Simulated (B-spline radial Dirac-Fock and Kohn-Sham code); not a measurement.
# U²²⁺: core levels and X-ray properties

Wanted for U²²⁺: its X-ray form factor and Compton profile and the binding energy of each subshell.

The numbers are computed with B-spline radial Dirac-Fock and Kohn-Sham code (version 2): a free atom or ion on a radial basis; each step names its model.

### Step 1. The atom as given

The U²²⁺ ion, configuration [Xe] 4f14 5d2.

- nuclear charge: 92
- electrons: 70
- mass number: 238
- nuclear rms radius: 5.8571 fm

### Step 2. Scattering by the electron cloud

Model: Dirac-Fock average of configuration, finite nucleus; form factor of the spherical density, Waller-Hartree incoherent function, impulse-approximation Compton profiles.

Recorded inputs:

```ini
task = scatter
Z = 92
charge = 22
configuration = 1s2 2s2 2p6 3s2 3p6 3d10 4s2 4p6 4d10 4f14 5s2 5p6 5d2
mass_number = 238
rms_radius = 5.8571  # fm
s = [0.0, 0.05, 0.06, 0.08, 0.1, 0.13, 0.16, 0.21, 0.26, 0.33, 0.42, 0.53, 0.68, 0.86, 1.09, 1.37, 1.74, 2.21, 2.8, 3.54, 4.49, 5.69, 7.21]  # 1/A
pz = [0, 0.1, 0.14, 0.21, 0.3, 0.44, 0.64, 0.93, 1.3, 1.9, 2.8, 4.1, 5.9, 8.6, 12.0, 18.0, 26.0, 38.0, 55.0, 79.0, 120.0]  # a.u.
photon_energy = [1000, 5000, 8047.8, 10000, 17479.3, 30000, 50000, 100000]  # eV
```

Main fields of the result record, rounded:

```text
{
  "status": "converged",
  "form_factor [e]": [70.0, 69.808, 69.724, 69.511, 69.239, 68.724, 68.085, 66.768, 65.17, 62.551, 58.732, 53.758, 47.128, 40.147, 33.052, 26.564, 20.531, 16.016, 13.044, 10.306, 7.414, 5.4241, 4.3586],
  "incoherent": [6.0253e-11, 0.16437, 0.2361, 0.41709, 0.64646, 1.0759, 1.5992, 2.6493, 3.8736, 5.7771, 8.3717, 11.554, 15.727, 20.351, 25.396, 30.347, 35.852, 41.878, 47.968, 53.18, 57.398, 60.878, 63.691],
  "compton_total [1/a.u.]": [4.2546, 4.2533, 4.252, 4.2486, 4.2424, 4.2281, 4.1979, 4.1329, 4.0118, 3.7322, 3.213, 2.5908, 2.054, 1.3485, 0.79138, 0.37944, 0.17233, 0.06802, 0.024968, 0.0091151, 0.0026816],
  "shells": ["1s1/2", "2s1/2", "2p1/2", "2p3/2", "3s1/2", "3p1/2", "3p3/2", "3d3/2", "3d5/2", "4s1/2", "4p1/2", "4p3/2", "4d3/2", "4d5/2", "4f5/2", "4f7/2", "5s1/2", "5p1/2", "5p3/2", "5d3/2", "5d5/2"],
  "occupation": [2.0, 2.0, 2.0, 4.0, 2.0, 2.0, 4.0, 4.0, 6.0, 2.0, 2.0, 4.0, 4.0, 6.0, 6.0, 8.0, 2.0, 2.0, 4.0, 0.8, 1.2],
  "mean_momentum [a.u.]": [111.28, 39.557, 51.329, 41.332, 19.631, 23.352, 20.357, 24.462, 23.551, 10.523, 11.855, 10.635, 11.948, 11.579, 12.708, 12.529, 5.6386, 6.1253, 5.6485, 6.0302, 5.8987],
  "r2 [bohr^2]": 10.442,
  "r_inverse [1/bohr]": 767.49,
  "r1 [bohr]": 21.164,
  "coherent [b]": [3236.6, 2771.3, 2258.4, 1956.8, 1167.5, 598.45, 293.06, 96.844],
  "incoherent_cross_section [b]": [0.14084, 2.7876, 5.571, 7.3077, 12.807, 18.733, 23.839, 26.947],
  "radial_jk": {
    "5d": {"j0": [1.0, 0.98769, 0.98231, 0.96873, 0.95151, 0.9192, 0.87977, 0.80055, 0.70842, 0.56726, 0.38476, 0.19236, 0.024633, -0.035242, 0.0036138, 0.050965, 0.03676, 0.0014013, 0.00031483, 0.010763, 0.0082013, 0.00090533, -0.0016173], "j2": [0.0, 0.0049139, 0.0070531, 0.012435, 0.019225, 0.031833, 0.046995, 0.076645, 0.10959, 0.15622, 0.20709, 0.24138, 0.22903, 0.15139, 0.043773, -0.010441, 0.0076617, 0.028044, 0.013221, -0.00062051, 0.0020521, 0.0061204, 0.0045984], "j4": [0.0, 8.0855e-06, 1.6722e-05, 5.2492e-05, 0.00012705, 0.00035687, 0.00080188, 0.0022761, 0.0050555, 0.01189, 0.026598, 0.052848, 0.094482, 0.13005, 0.12605, 0.069396, 0.0068371, -0.0013381, 0.015219, 0.012819, 0.0018168, -0.00014217, 0.002604], "r2": 0.67169, "r4": 0.62898, "r6": 0.75645}
  }
}
```

The scattering functions against s = sin θ / λ:

| s (1/Å) | f (e) | f / N | S(s) |
| --- | --- | --- | --- |
| 0 | 70.00 | 1.000 | 0 |
| 0.0600 | 69.72 | 0.996 | 0.2361 |
| 0.100 | 69.24 | 0.989 | 0.6465 |
| 0.160 | 68.09 | 0.973 | 1.599 |
| 0.260 | 65.17 | 0.931 | 3.874 |
| 0.420 | 58.73 | 0.839 | 8.372 |
| 0.680 | 47.13 | 0.673 | 15.73 |
| 1.09 | 33.05 | 0.472 | 25.40 |
| 1.74 | 20.53 | 0.293 | 35.85 |
| 2.80 | 13.04 | 0.186 | 47.97 |
| 4.49 | 7.414 | 0.106 | 57.40 |
| 7.21 | 4.359 | 0.062 | 63.69 |

### Step 3. Hole states by ΔSCF

Model: Dirac-Fock average of configuration, Delta-SCF, finite nucleus, first-order Breit with its frequency dependence, self-energy and vacuum polarisation.

Settings, as recorded:

```ini
task = binding
```

Main fields of the result record, rounded:

```text
{
  "status": "converged",
  "shells": ["K", "L1", "L2", "L3", "M1", "M2", "M3", "M4", "M5", "N1", "N2", "N3", "N4", "N5", "N6", "N7", "O1", "O2", "O3", "O4,5"],
  "total_energy_parts [Ha]": [-27877.7429, 41.9182458, -4.41381109, -1.00498997, 33.8762213, -7.9898126],
  "koopmans [eV]": [116955.0, 22449.0, 21639.8, 17807.6, 6125.98, 5759.27, 4865.93, 4287.75, 4107.77, 1969.55, 1802.7, 1565.2, 1297.64, 1253.39, 903.216, 891.724, 797.249, 724.078, 659.374, 549.818],
  "dirac_coulomb [eV]": [116862.0, 22397.7, 21582.9, 17756.6, 6101.12, 5732.89, 4842.72, 4261.0, 4082.07, 1962.22, 1795.21, 1559.16, 1291.25, 1247.42, 896.5, 885.239, 796.293, 723.121, 658.645, 549.244],
  "gaunt [eV]": [-531.605, -64.6939, -108.93, -69.1317, -12.9576, -21.772, -13.3969, -9.85081, -6.9632, -3.1572, -5.28901, -3.01542, -1.80722, -1.11392, -0.143255, 0.173439, -0.889234, -1.39068, -0.800683, -0.31848],
  "retardation [eV]": [39.1708, 6.03115, 10.8052, 10.898, 1.29013, 2.16613, 2.17795, 1.0751, 1.03602, 0.347491, 0.559313, 0.535531, 0.205114, 0.198408, -0.0258963, -0.0251767, 0.102345, 0.149996, 0.151759, 0.0583164],
  "breit_frequency [eV]": [12.2679, -1.00434, -0.39833, 5.51849, -0.271237, -0.43731, 1.17422, -0.0935368, 0.033096, -0.0820559, -0.139506, 0.302818, -0.0379071, -0.00364304, -0.0276718, -0.0221033, -0.0247515, -0.0411634, 0.0823224, -0.00607441],
  "self_energy [eV]": [-341.253, -55.7621, -4.8533, -5.10309, -13.1156, -1.47497, -1.35318, 0.835771, 0.37701, -3.50624, -0.327798, -0.30141, 0.249047, 0.137035, 0.219349, 0.175783, -0.968198, -0.0770154, -0.0703102, 0.0561638],
  "vacuum_polarisation [eV]": [85.1418, 13.4017, 1.55933, -0.401111, 3.13727, 0.403039, -0.123724, -0.140268, -0.130683, 0.845049, 0.101446, -0.0423514, -0.0438025, -0.0411663, -0.0328255, -0.0319523, 0.234263, 0.0259452, -0.0141601, -0.012654],
  "binding [eV]": [116126.0, 22295.7, 21481.0, 17698.4, 6079.21, 5711.77, 4831.2, 4252.83, 4076.43, 1956.67, 1790.12, 1556.64, 1289.82, 1246.6, 896.489, 885.509, 794.747, 721.788, 657.994, 549.021],
  "mean_radius [bohr]": [0.0136584, 0.0565224, 0.0458274, 0.056011, 0.146954, 0.138181, 0.156394, 0.135084, 0.140476, 0.318844, 0.317267, 0.351501, 0.348317, 0.358693, 0.345291, 0.35031, 0.643078, 0.660715, 0.718858, 0.780835]
}
```

total_energy_parts: Dirac-Coulomb, Gaunt, retardation, frequency dependence, self-energy, vacuum polarisation. 

The binding energies by parts, in eV; the parts add up.

```
level        -ε  relaxation    Breit      QED   binding
    K  116955.1      -92.80  -480.17  -256.11  116126.0
   L1   22449.0      -51.22   -59.67   -42.36   22295.7
   L2   21639.8      -56.95   -98.52    -3.29   21481.0
   L3   17807.6      -50.97   -52.72    -5.50   17698.4
   M1    6126.0      -24.86   -11.94    -9.98    6079.2
   M2    5759.3      -26.39   -20.04    -1.07    5711.8
   M3    4865.9      -23.21   -10.04    -1.48    4831.2
   M4    4287.8      -26.75    -8.87     0.70    4252.8
   M5    4107.8      -25.70    -5.89     0.25    4076.4
   N1    1969.6       -7.33    -2.89    -2.66    1956.7
   N2    1802.7       -7.49    -4.87    -0.23    1790.1
   N3    1565.2       -6.04    -2.18    -0.34    1556.6
   N4    1297.6       -6.39    -1.64     0.21    1289.8
   N5    1253.4       -5.96    -0.92     0.10    1246.6
   N6     903.2       -6.72    -0.20     0.19     896.5
   N7     891.7       -6.48     0.13     0.14     885.5
   O1     797.2       -0.96    -0.81    -0.73     794.7
   O2     724.1       -0.96    -1.28    -0.05     721.8
   O3     659.4       -0.73    -0.57    -0.08     658.0
 O4,5     549.8       -0.57    -0.27     0.04     549.0
```

### Step 4. What came out

| quantity | value |
| --- | --- |
| rms radius of the electron cloud | 0.386 bohr |
| form factor halves at | 1.0 1/Å |
| Compton profile at zero | 4.255 1/a.u. |
| deepest level listed, K (1s) | 116126.0 eV |
| least bound, O4,5 (5d) | 549.0 eV |
| ionisation energy, NIST (theoretical) | 557.000 eV |

**Reading.** f falls from 70 to half of that at s = 1.0 1/Å. For K (1s), relaxation takes off 92.8 eV, Breit terms shift it by -480.17 and QED by -256.11 eV. NIST's ionisation energy differs by +7.98 eV from the least binding energy; the calculation averages open shells over their j components and terms. The Hartree-Fock and Dirac-Fock values hold no electron correlation.
